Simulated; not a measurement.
# YPt3: vibrational, elastic and dielectric response, part 2 of 2

This session takes YPt3 and sets out to tighten the relaxation for response calculations, compute the phonons at Γ and, if it has a gap, its response to an electric field, read the electric field gradients at the nuclei and compute the elastic constants.

DFT PBEsol, scalar-relativistic, plane waves, PAW.

## 5. Strained cells: the elastic tensor

input.yaml

```yaml
crystal:
  lattice:
    - [4.0642508651, 0.0, 0.0]
    - [0.0, 4.0642508651, 0.0]
    - [0.0, 0.0, 4.0642508651]
  atoms:
    - { symbol: "Y", position: [0.0, 0.0, 0.0] }
    - { symbol: Pt, position: [0.0, 0.5, 0.5] }
    - { symbol: Pt, position: [0.5, 0.0, 0.5] }
    - { symbol: Pt, position: [0.5, 0.5, 0.0] }
basis:
  ecutwfc: 420
kpoints:
  mp_grid: { grid: [10, 10, 10] }
hamiltonian:
  xc: pbesol
scf:
  occupations: { method: fermi_dirac, width: 0.15 }
output:
  forces: true
  stress: true
  eigenvalues: true
elastic:
  mode: relaxed_ion
  amplitude: 0.005
  stencil: two_point
```

The run is started by

```
$ dft run input.yaml --threads 1 --pin off --max-ram 3072MiB --backend cpu --events-out ev --progress --plain --runs-dir out
```

The log of the run:

```text
Warning: RAYON_NUM_THREADS=1 ignored (pool sized by the plan → 1); use --threads N
band count auto-derived: 41 (N_el = 65.0; filled up to band 33; 39 by the electrons, moments and atoms)
Engine: dft, aarch64-unknown-linux-gnu
Pseudopotentials: kind: paw
Pseudopotential: Y, paw, valence charge 11, recommended cutoff 420 eV (normal), Y.paw
Pseudopotential: Pt, paw, valence charge 18, recommended cutoff 420 eV (normal), Pt.paw
Functional definition: PBEsol
  exchange = pbesol_x
  correlation = pbesol_c
Crystal: 4 atoms, lattice volume = 67.134 Å³
Basis set: ecut = 420 eV, 1357 PW (Γ), exchange–correlation on 60×60×60 points (8 copies of the dense FFT grid, shifted against one another)
Bands: 41, of which v1, the nominal top of the filled ones, is band 33 counted from 1 (32 counted from 0)
Symmetry: 48 space group operations
Space group: Pm-3m (ITA 221), of the structure as read, at distance tolerance 4.1e-5 Å
k-points: 56 of 1000
Non-local potential: Y, projectors of the file, l = 0: 3, l = 1: 2, l = 2: 2, l = 3: 1
Non-local potential: Pt, projectors of the file, l = 0: 3, l = 1: 2, l = 2: 2, l = 3: 1
PAW form: soft (Blöchl's): semilocal exchange-correlation on the pseudo side does not see the compensation charge
PAW frozen core: Y, regenerated for the run's functional, and the local potential with it (the file was generated under x = pbe(κ = 0.804, μ = 0.2195149727645171), c = pbe(β = 0.06672455060314922))
PAW frozen core: Pt, regenerated for the run's functional, and the local potential with it (the file was generated under x = pbe(κ = 0.804, μ = 0.2195149727645171), c = pbe(β = 0.06672455060314922))
PAW one-centre angular grid: Y, 590 points (default); XC on 64 Gauss nodes
PAW one-centre angular grid: Pt, 590 points (default); XC on 64 Gauss nodes
Initial density: superposition of atomic densities (neutral atoms: chi_scale 0, normalization atom), corrected by the library's trained network
Initial wavefunctions: pseudopotential atomic-orbital guess
Functional: x = pbesol(κ = 0.804, μ = 0.12345679012345678), c = pbesol(β = 0.046)
SCF iter   1: F=—  HF=-40950.600629 eV  |F-HF|=—  |Δ(HF+E_count)|=         —  Δρ=6.87e-3  dr2=3.91e-2  ethr=1.77e-3  ⟨swp⟩=5.5  Hψ=7894  notcnv=0
preconditioner: auto → Kerker (q_TF=auto, 2.714 Å⁻¹)  [metal: Δε(μ)=0.038 eV  Ē_g=10.652 eV  σ=0.150 eV  W_gap=0.06  n_scr=26 (ndim 8)  ℏωp=28.3 eV  f_vac=0.000  D(μ)=2.38/eV (n_scr^D=18)]
SCF iter   2: F=—  HF=-40950.597027 eV  |F-HF|=—  |Δ(HF+E_count)|=   3.60e-3  Δρ=3.52e-3  dr2=1.12e-2  ethr=6.02e-5  ⟨swp⟩=1.7  Hψ=2967  notcnv=0
SCF iter   3: F=—  HF=-40950.595038 eV  |F-HF|=—  |Δ(HF+E_count)|=   1.99e-3  Δρ=5.95e-4  dr2=4.11e-4  ethr=1.72e-5  ⟨swp⟩=2.3  Hψ=2875  notcnv=0
SCF iter   4: F=—  HF=-40950.594943 eV  |F-HF|=—  |Δ(HF+E_count)|=   9.54e-5  Δρ=1.62e-4  dr2=4.87e-5  ethr=6.33e-7  ⟨swp⟩=2.4  Hψ=3240  notcnv=0
SCF iter   5: F=—  HF=-40950.594937 eV  |F-HF|=—  |Δ(HF+E_count)|=   5.27e-6  Δρ=4.87e-5  dr2=1.24e-6  ethr=7.50e-8  ⟨swp⟩=2.1  Hψ=3063  notcnv=0
SCF iter   6: F=—  HF=-40950.594934 eV  |F-HF|=—  |Δ(HF+E_count)|=   3.01e-6  Δρ=9.30e-6  dr2=5.29e-8  ethr=1.90e-9  ⟨swp⟩=2.0  Hψ=3325  notcnv=0
SCF iter   7: F=—  HF=-40950.594934 eV  |F-HF|=—  |Δ(HF+E_count)|=   6.80e-9  Δρ=2.60e-6  dr2=4.32e-9  ethr=8.13e-11  ⟨swp⟩=2.0  Hψ=3160  notcnv=0
SCF iter   8: F=—  HF=-40950.594934 eV  |F-HF|=—  |Δ(HF+E_count)|=  4.44e-10  Δρ=5.05e-7  dr2=1.82e-10  ethr=6.65e-12  ⟨swp⟩=1.2  Hψ=2358  notcnv=0
SCF iter   9: F=—  HF=-40950.594934 eV  |F-HF|=—  |Δ(HF+E_count)|=  2.18e-11  Δρ=7.38e-8  dr2=3.48e-12  ethr=2.81e-13 (applied; sched 1.00e-12)  ⟨swp⟩=2.0  Hψ=2691  notcnv=0  defer=1
SCF iter  10: F=—  HF=-40950.594934 eV  |F-HF|=—  |Δ(HF+E_count)|=  1.46e-11  Δρ=1.38e-8  dr2=1.02e-13  ethr=5.35e-15 (applied; sched 1.00e-12)  ⟨swp⟩=2.1  Hψ=3193  notcnv=0  defer=22
SCF iter  11: F=-40950.594934 eV  HF=-40950.594934 eV  |F-HF|=7.28e-12  |Δ(HF+E_count)|=    0.00e0  Δρ=2.62e-9  dr2=4.40e-15  ethr=1.00e-12  ⟨swp⟩=4.4  Hψ=6327  notcnv=0
SCF 1 converged in 11 iterations: F = -40950.594934 eV  dr2 = 4.40e-15
Crystal: 4 atoms, lattice volume = 66.798 Å³
Basis set: ecut = 420 eV, 1341 PW (Γ), exchange–correlation on 60×60×60 points (8 copies of the dense FFT grid, shifted against one another)
Symmetry: 16 space group operations
k-points: 126 of 1000
Initial density: handed on by an earlier stage of this run
Initial wavefunctions: those handed on with the density
iter 1 solved again at ethr=2.69e-6 eV; its pass at ethr=3.10e-3 eV (dr2=1.75e-3 eV) is discarded
SCF iter   1: F=—  HF=-40950.593791 eV  |F-HF|=—  |Δ(HF+E_count)|=         —  Δρ=1.19e-3  dr2=1.64e-3  ethr=2.69e-6  ⟨swp⟩=2.1  Hψ=21063  notcnv=0  defer=5
preconditioner: auto → Kerker (q_TF=auto, 2.716 Å⁻¹)  [metal: Δε(μ)=0.029 eV  Ē_g=10.701 eV  σ=0.150 eV  W_gap=0.05  n_scr=26 (ndim 8)  ℏωp=28.4 eV  f_vac=0.000  D(μ)=2.38/eV (n_scr^D=18)]
SCF iter   2: F=—  HF=-40950.593574 eV  |F-HF|=—  |Δ(HF+E_count)|=   2.17e-4  Δρ=6.23e-4  dr2=5.47e-4  ethr=2.53e-6  ⟨swp⟩=1.0  Hψ=5111  notcnv=0  defer=6
SCF iter   3: F=—  HF=-40950.593452 eV  |F-HF|=—  |Δ(HF+E_count)|=   1.22e-4  Δρ=1.38e-4  dr2=3.68e-5  ethr=8.41e-7  ⟨swp⟩=1.2  Hψ=5139  notcnv=0  defer=6
SCF iter   4: F=—  HF=-40950.593440 eV  |F-HF|=—  |Δ(HF+E_count)|=   1.24e-5  Δρ=4.40e-5  dr2=2.04e-6  ethr=5.66e-8  ⟨swp⟩=1.2  Hψ=5154  notcnv=0  defer=6
SCF iter   5: F=—  HF=-40950.593442 eV  |F-HF|=—  |Δ(HF+E_count)|=   1.97e-6  Δρ=9.68e-6  dr2=5.14e-8  ethr=3.13e-9  ⟨swp⟩=2.0  Hψ=7404  notcnv=0  defer=6
SCF iter   6: F=—  HF=-40950.593442 eV  |F-HF|=—  |Δ(HF+E_count)|=   4.65e-9  Δρ=2.14e-6  dr2=2.93e-9  ethr=7.91e-11  ⟨swp⟩=2.3  Hψ=7250  notcnv=0  defer=6
SCF iter   7: F=—  HF=-40950.593442 eV  |F-HF|=—  |Δ(HF+E_count)|=  1.82e-10  Δρ=4.25e-7  dr2=1.44e-10  ethr=4.51e-12  ⟨swp⟩=2.0  Hψ=6625  notcnv=0  defer=6
SCF iter   8: F=—  HF=-40950.593442 eV  |F-HF|=—  |Δ(HF+E_count)|=  1.46e-11  Δρ=9.76e-8  dr2=6.57e-12  ethr=2.22e-13 (applied; sched 1.00e-12)  ⟨swp⟩=2.0  Hψ=6946  notcnv=0  defer=54
SCF iter   9: F=—  HF=-40950.593442 eV  |F-HF|=—  |Δ(HF+E_count)|=  1.46e-11  Δρ=2.48e-8  dr2=3.67e-13  ethr=1.01e-14 (applied; sched 1.00e-12)  ⟨swp⟩=2.6  Hψ=8353  notcnv=0  defer=55
SCF iter  10: F=-40950.593442 eV  HF=-40950.593442 eV  |F-HF|=1.46e-11  |Δ(HF+E_count)|=    0.00e0  Δρ=5.51e-9  dr2=2.21e-14  ethr=1.00e-12  ⟨swp⟩=4.0  Hψ=15898  notcnv=0
SCF 2 converged in 10 iterations: F = -40950.593442 eV  dr2 = 2.21e-14
Crystal: 4 atoms, lattice volume = 67.470 Å³
iter 1 solved again at ethr=2.53e-10 eV; its pass at ethr=3.10e-3 eV (dr2=1.65e-7 eV) is discarded
SCF iter   1: F=—  HF=-40950.593457 eV  |F-HF|=—  |Δ(HF+E_count)|=         —  Δρ=6.44e-5  dr2=1.76e-7  ethr=2.53e-10  ⟨swp⟩=2.8  Hψ=21376  notcnv=0
preconditioner: auto → Kerker (q_TF=auto, 2.711 Å⁻¹)  [metal: Δε(μ)=0.023 eV  Ē_g=10.633 eV  σ=0.150 eV  W_gap=0.04  n_scr=26 (ndim 8)  ℏωp=28.2 eV  f_vac=0.000  D(μ)=2.41/eV (n_scr^D=18)]
SCF iter   2: F=—  HF=-40950.593458 eV  |F-HF|=—  |Δ(HF+E_count)|=   1.30e-6  Δρ=3.26e-5  dr2=4.45e-8  ethr=2.53e-10  ⟨swp⟩=1.0  Hψ=5111  notcnv=0
SCF iter   3: F=—  HF=-40950.593459 eV  |F-HF|=—  |Δ(HF+E_count)|=   3.79e-7  Δρ=1.77e-6  dr2=2.17e-9  ethr=6.85e-11  ⟨swp⟩=1.6  Hψ=6096  notcnv=0
SCF iter   4: F=—  HF=-40950.593459 eV  |F-HF|=—  |Δ(HF+E_count)|=  1.53e-10  Δρ=5.86e-7  dr2=2.41e-10  ethr=3.34e-12  ⟨swp⟩=1.7  Hψ=6000  notcnv=0
SCF iter   5: F=—  HF=-40950.593459 eV  |F-HF|=—  |Δ(HF+E_count)|=    0.00e0  Δρ=8.64e-8  dr2=5.08e-12  ethr=3.71e-13 (applied; sched 1.00e-12)  ⟨swp⟩=2.0  Hψ=6868  notcnv=0  defer=52
SCF iter   6: F=—  HF=-40950.593459 eV  |F-HF|=—  |Δ(HF+E_count)|=    0.00e0  Δρ=1.45e-8  dr2=1.36e-13  ethr=7.82e-15 (applied; sched 1.00e-12)  ⟨swp⟩=2.1  Hψ=7070  notcnv=0  defer=54
SCF iter   7: F=-40950.593459 eV  HF=-40950.593459 eV  |F-HF|=0.00e0  |Δ(HF+E_count)|=  1.46e-11  Δρ=2.90e-9  dr2=3.57e-15  ethr=1.00e-12  ⟨swp⟩=4.0  Hψ=15666  notcnv=0
SCF 3 converged in 7 iterations: F = -40950.593459 eV  dr2 = 3.57e-15
Crystal: 4 atoms, lattice volume = 67.133 Å³
Basis set: ecut = 420 eV, 1349 PW (Γ), exchange–correlation on 60×60×60 points (8 copies of the dense FFT grid, shifted against one another)
Symmetry: 8 space group operations
k-points: 186 of 1000
iter 1 solved again at ethr=2.18e-7 eV; its pass at ethr=3.10e-3 eV (dr2=1.41e-4 eV) is discarded
SCF iter   1: F=—  HF=-40950.594392 eV  |F-HF|=—  |Δ(HF+E_count)|=         —  Δρ=4.18e-4  dr2=4.94e-5  ethr=2.18e-7  ⟨swp⟩=3.0  Hψ=35541  notcnv=0  defer=8
preconditioner: auto → Kerker (q_TF=auto, 2.714 Å⁻¹)  [metal: Δε(μ)=0.016 eV  Ē_g=10.669 eV  σ=0.150 eV  W_gap=0.03  n_scr=26 (ndim 8)  ℏωp=28.3 eV  f_vac=0.000  D(μ)=2.40/eV (n_scr^D=18)]
SCF iter   2: F=—  HF=-40950.594385 eV  |F-HF|=—  |Δ(HF+E_count)|=   7.33e-6  Δρ=2.35e-4  dr2=1.88e-5  ethr=7.60e-8  ⟨swp⟩=1.0  Hψ=7547  notcnv=0  defer=8
SCF iter   3: F=—  HF=-40950.594380 eV  |F-HF|=—  |Δ(HF+E_count)|=   5.14e-6  Δρ=3.05e-5  dr2=5.08e-7  ethr=2.89e-8  ⟨swp⟩=2.7  Hψ=11481  notcnv=0  defer=8
SCF iter   4: F=—  HF=-40950.594380 eV  |F-HF|=—  |Δ(HF+E_count)|=   2.50e-7  Δρ=5.01e-6  dr2=8.43e-9  ethr=7.81e-10  ⟨swp⟩=2.1  Hψ=10739  notcnv=0  defer=8
SCF iter   5: F=—  HF=-40950.594380 eV  |F-HF|=—  |Δ(HF+E_count)|=  9.60e-10  Δρ=9.22e-7  dr2=3.39e-10  ethr=1.30e-11  ⟨swp⟩=2.5  Hψ=12702  notcnv=0  defer=8
SCF iter   6: F=—  HF=-40950.594380 eV  |F-HF|=—  |Δ(HF+E_count)|=    0.00e0  Δρ=1.94e-7  dr2=2.03e-11  ethr=5.21e-13 (applied; sched 1.00e-12)  ⟨swp⟩=1.4  Hψ=9185  notcnv=0  defer=69
SCF iter   7: F=—  HF=-40950.594380 eV  |F-HF|=—  |Δ(HF+E_count)|=  1.46e-11  Δρ=3.46e-8  dr2=7.64e-13  ethr=3.13e-14 (applied; sched 1.00e-12)  ⟨swp⟩=2.3  Hψ=10988  notcnv=0  defer=79
SCF iter   8: F=-40950.594380 eV  HF=-40950.594380 eV  |F-HF|=7.28e-12  |Δ(HF+E_count)|=  1.46e-11  Δρ=6.90e-9  dr2=2.81e-14  ethr=1.00e-12  ⟨swp⟩=4.0  Hψ=23629  notcnv=0
SCF 4 converged in 8 iterations: F = -40950.594380 eV  dr2 = 2.81e-14
iter 1 solved again at ethr=1.48e-10 eV; its pass at ethr=3.10e-3 eV (dr2=9.60e-8 eV) is discarded
SCF iter   1: F=—  HF=-40950.594379 eV  |F-HF|=—  |Δ(HF+E_count)|=         —  Δρ=4.16e-5  dr2=9.41e-8  ethr=1.48e-10  ⟨swp⟩=2.4  Hψ=30964  notcnv=0
preconditioner: auto → Kerker (q_TF=auto, 2.714 Å⁻¹)  [metal: Δε(μ)=0.017 eV  Ē_g=10.669 eV  σ=0.150 eV  W_gap=0.03  n_scr=26 (ndim 8)  ℏωp=28.3 eV  f_vac=0.000  D(μ)=2.40/eV (n_scr^D=18)]
SCF iter   2: F=—  HF=-40950.594380 eV  |F-HF|=—  |Δ(HF+E_count)|=   4.36e-7  Δρ=2.10e-5  dr2=2.15e-8  ethr=1.45e-10  ⟨swp⟩=1.0  Hψ=7547  notcnv=0
SCF iter   3: F=—  HF=-40950.594380 eV  |F-HF|=—  |Δ(HF+E_count)|=   1.68e-7  Δρ=1.21e-6  dr2=4.03e-10  ethr=3.31e-11  ⟨swp⟩=1.1  Hψ=7570  notcnv=0
SCF iter   4: F=—  HF=-40950.594380 eV  |F-HF|=—  |Δ(HF+E_count)|=  2.98e-10  Δρ=3.14e-7  dr2=3.99e-11  ethr=6.20e-13 (applied; sched 1.00e-12)  ⟨swp⟩=1.2  Hψ=7603  notcnv=0  defer=30
SCF iter   5: F=—  HF=-40950.594380 eV  |F-HF|=—  |Δ(HF+E_count)|=  1.46e-11  Δρ=4.16e-8  dr2=1.34e-12  ethr=6.13e-14 (applied; sched 1.00e-12)  ⟨swp⟩=2.1  Hψ=9554  notcnv=0  defer=78
SCF iter   6: F=—  HF=-40950.594380 eV  |F-HF|=—  |Δ(HF+E_count)|=  7.28e-12  Δρ=1.24e-8  dr2=1.32e-13  ethr=1.00e-12  ⟨swp⟩=4.0  Hψ=23685  notcnv=0
SCF iter   7: F=-40950.594380 eV  HF=-40950.594380 eV  |F-HF|=1.46e-11  |Δ(HF+E_count)|=  2.91e-11  Δρ=2.70e-9  dr2=6.49e-15  ethr=1.00e-12  ⟨swp⟩=3.2  Hψ=20418  notcnv=0
SCF 5 converged in 7 iterations: F = -40950.594380 eV  dr2 = 6.49e-15
SCF converged after 11 iterations
Free energy (F): -40950.594934 eV
Harris-Foulkes:  -40950.594934 eV  (|F-HF|=7.28e-12)
Internal energy: -40950.421808 eV  (E = F + TS)
E sigma→0 (E₀):  -40950.508371 eV
Entropy (-TS):   -0.173126 eV (-43.281 meV/atom)
Fermi energy:    19.943815 eV
--- Per-component energies (eV) ---
  E_band       = -549.121496
  E_kinetic    = 2227.046373
  E_local      = -5469.701831  (includes V_loc(G=0)·N_el)
  E_nonlocal   = 659.989535
  E_hartree    = 2037.265406
  E_xc         = -956.932938
  E_vxc        = -1110.932979  (∫ρ·V_xc dr)
  E_paw        = -30723.353684  (= ΣΔE_a)
  E_vpaw       = -930.054022  (= ΣTr[D̂ρ^β])
  E_aug_tail   = 0.000616  (compensation charges beyond the density's cutoff)
  E_ewald      = -8725.745001
  E_core_change = 1.009716  (= ΣΔE_core)
  E_smearing   = -0.173126  (= −TS)
  E_closure    = 0.000000  (closes the sum)
  Σ components = -40950.594934   (vs F -40950.594934, Δ=0.00e0)
--- Forces (eV/Å), atoms counted from 1 ---
  atom   1  Y     -0.00000000     0.00000000     0.00000000
  atom   2  Pt     0.00000000     0.00000000     0.00000000
  atom   3  Pt     0.00000000    -0.00000000    -0.00000000
  atom   4  Pt     0.00000000     0.00000000     0.00000000
  max |Σ_I F_I| component: 2.22e-28 eV/Å
--- Stress (GPa, compression-positive) ---
       -0.003037       0.000000       0.000000
        0.000000      -0.003037       0.000000
        0.000000       0.000000      -0.003037
  P = ⅓ Tr σ = -0.0030 GPa (-0.030 kbar)
--- Band table (eV; the first three rows and the last of 56) ---
  k-point 0: bands = ["-78.1813", "-78.1617", "-78.1617", "-32.4719", "-32.4719", "-32.4719", "-32.3421", "-32.3421", "-32.3421", "-32.2545", "-32.2545", "-32.2545", "-21.1966", "-1.3492", "-1.3492", "-1.3492", "11.4600", "14.0831", "14.0831", "14.3059", "14.5488", "14.5488", "14.5488", "17.2751", "17.2751", "17.2751", "18.9162", "18.9162", "19.8150", "20.2937", "20.2937", "20.2937", "22.7501", "22.7501", "22.7501", "23.9842", "23.9842", "26.7097", "26.7097", "26.7097", "29.9564"]
  k-point 1: bands = ["-78.1809", "-78.1621", "-78.1617", "-32.4689", "-32.4689", "-32.4669", "-32.3429", "-32.3429", "-32.3423", "-32.2601", "-32.2567", "-32.2567", "-21.1953", "-1.3693", "-1.3519", "-1.3519", "11.5944", "14.1569", "14.1848", "14.3831", "14.5932", "14.6307", "14.6307", "17.2053", "17.3231", "17.3231", "18.8265", "18.9233", "19.7136", "19.9109", "19.9109", "20.2940", "21.8219", "22.9394", "22.9394", "23.9431", "24.4736", "26.6139", "26.6139", "26.6734", "28.5111"]
  k-point 2: bands = ["-78.1796", "-78.1634", "-78.1617", "-32.4604", "-32.4604", "-32.4525", "-32.3455", "-32.3455", "-32.3428", "-32.2762", "-32.2627", "-32.2627", "-21.1918", "-1.4214", "-1.3591", "-1.3591", "11.9840", "14.3455", "14.4790", "14.6065", "14.7211", "14.8731", "14.8731", "17.0115", "17.4498", "17.4498", "18.5720", "18.9255", "19.1220", "19.1220", "19.4265", "20.2948", "20.3570", "23.0251", "23.0251", "23.8197", "24.7626", "26.5860", "26.7620", "26.7620", "27.2536"]
  k-point 55: bands = ["-78.1682", "-78.1682", "-78.1682", "-32.5347", "-32.4527", "-32.4527", "-32.4527", "-32.2667", "-32.2667", "-32.2667", "-32.2634", "-32.2634", "-21.1812", "-1.4370", "-1.4370", "-1.4370", "13.7373", "13.7373", "13.7373", "14.7865", "16.4834", "16.4834", "16.4834", "17.2880", "17.2880", "17.2880", "17.7913", "17.7913", "19.6114", "19.8834", "19.8834", "19.8834", "21.2299", "21.2299", "21.2299", "22.6341", "22.6341", "22.6341", "26.0745", "26.0745", "29.4879"]
--- Elastic constants: 2 strain directions × 2 members + reference (group order 48) ---
  dense FFT box of the reference and of every strained cell: 30×30×30
  strains applied: 11, 23; error gains: componentwise 1.00 (the most a stress slope's error grows in a printed constant), spectral 1.73 (1 for all six strains in a standard setting)
  C = ∂σ_k/∂η_j (tension-positive GPa; Voigt order 11 22 33 23 13 12):
       283.745    150.823    150.823     -0.000     -0.000     -0.000
       150.823    283.745    150.823     -0.000     -0.000     -0.000
       150.823    150.823    283.745     -0.000     -0.000     -0.000
         0.000     -0.000     -0.000    106.288      0.000      0.000
         0.000      0.000     -0.000     -0.000    106.288     -0.000
        -0.000     -0.000      0.000      0.000      0.000    106.288
  reference stress σ⁰ (GPa):      0.003      0.003      0.003     -0.000     -0.000     -0.000
  C* (energy form; C + prestress term) asymmetry max|C*_kj − C*_jk| = 2.842e-14 GPa — a small one proves nothing (zero by symmetry where the batch's group is 432, −43m or m−3m); a large one is finite-difference/SCF noise where every solve meets its electron count
  moduli (Voigt/Reuss/Hill, GPa): K = 195.13/195.13/195.13   G = 90.36/85.74/88.05   E = 229.61   ν = 0.304
  mechanically stable: yes (min eigenvalue of sym C = 106.29 GPa)
  strain η (Voigt 11):  stress-route row diagonal C_11 = 283.75 GPa, energy-path curvature d²(F+E_count+ΔE)/dδ²/Ω₀ = 283.74 GPa
         δ    σ_11 (GPa)             F (eV)   n_scf  n_hpsi   n_pw
    -5.000e-3      -1.4381      -40950.5934416      10   90599   1341   relax 0 steps, max|allowed force component| 3.94e-29 eV/Å
     5.000e-3       1.3993      -40950.5934588       7   69853   1357   relax 0 steps, max|allowed force component| 5.05e-29 eV/Å
  strain η (Voigt 23):  stress-route row diagonal C_44 = 106.29 GPa, energy-path curvature d²(F+E_count+ΔE)/dδ²/Ω₀ = 106.28 GPa
         δ    σ_23 (GPa)             F (eV)   n_scf  n_hpsi   n_pw
    -5.000e-3      -0.5314      -40950.5943798       8  124286   1349   relax 0 steps, max|allowed force component| 1.46e-28 eV/Å
     5.000e-3       0.5314      -40950.5943798       7  109815   1349   relax 0 steps, max|allowed force component| 4.90e-28 eV/Å
```

It took 81 s on 1 thread of Arm Neoverse V2, shared host; peak memory 0.64 GiB.

What follows for a polycrystal (Hill averages; density 16.675 g/cm³):

| quantity | value |
| --- | --- |
| bulk modulus B | 195.1 GPa |
| shear modulus G | 88.0 GPa |
| B/G | 2.22 |
| universal anisotropy index | 0.27 |
| sound speeds v_l, v_t | 4329, 2298 m/s |
| Debye temperature Θ | 299 K |

Young's modulus by Cartesian direction:

| direction | E (GPa) |
| --- | --- |
| (1, 0, 0) | 179 |
| (0, 1, 0) | 179 |
| (0, 0, 1) | 179 |
| (1, 1, 0) | 240 |
| (1, 0, 1) | 240 |
| (0, 1, 1) | 240 |
| (1, 1, 1) | 270 |

## 6. What came out

This closing draws on all 2 parts.

| quantity | value |
| --- | --- |
| optical modes at Γ | 124 to 203 cm⁻¹ |
| largest V_zz, in size | 7.88 ×10²¹ V/m² at Pt |
| C11, C12, C44 (relaxed-ion) | 284, 151, 106 GPa |
| B, G, E (Hill) (relaxed-ion) | 195, 88, 230 GPa |
| Poisson ratio (relaxed-ion) | 0.30 |
| Debye temperature | 299 K |

No zone-centre mode is imaginary. That tests stability at Γ alone. Spin-orbit coupling is left out, which matters for gradients at heavy nuclei. It is stable against strain: the least eigenvalue of C is 106 GPa. By Pugh's rule of thumb B/G = 2.22 (over 1.75) points to a ductile solid; Young's modulus ranges from about 179 to 270 GPa with direction. Spin-orbit coupling is left out for Pt. In a metal such response values depend on mesh and smearing, which were not converged here.
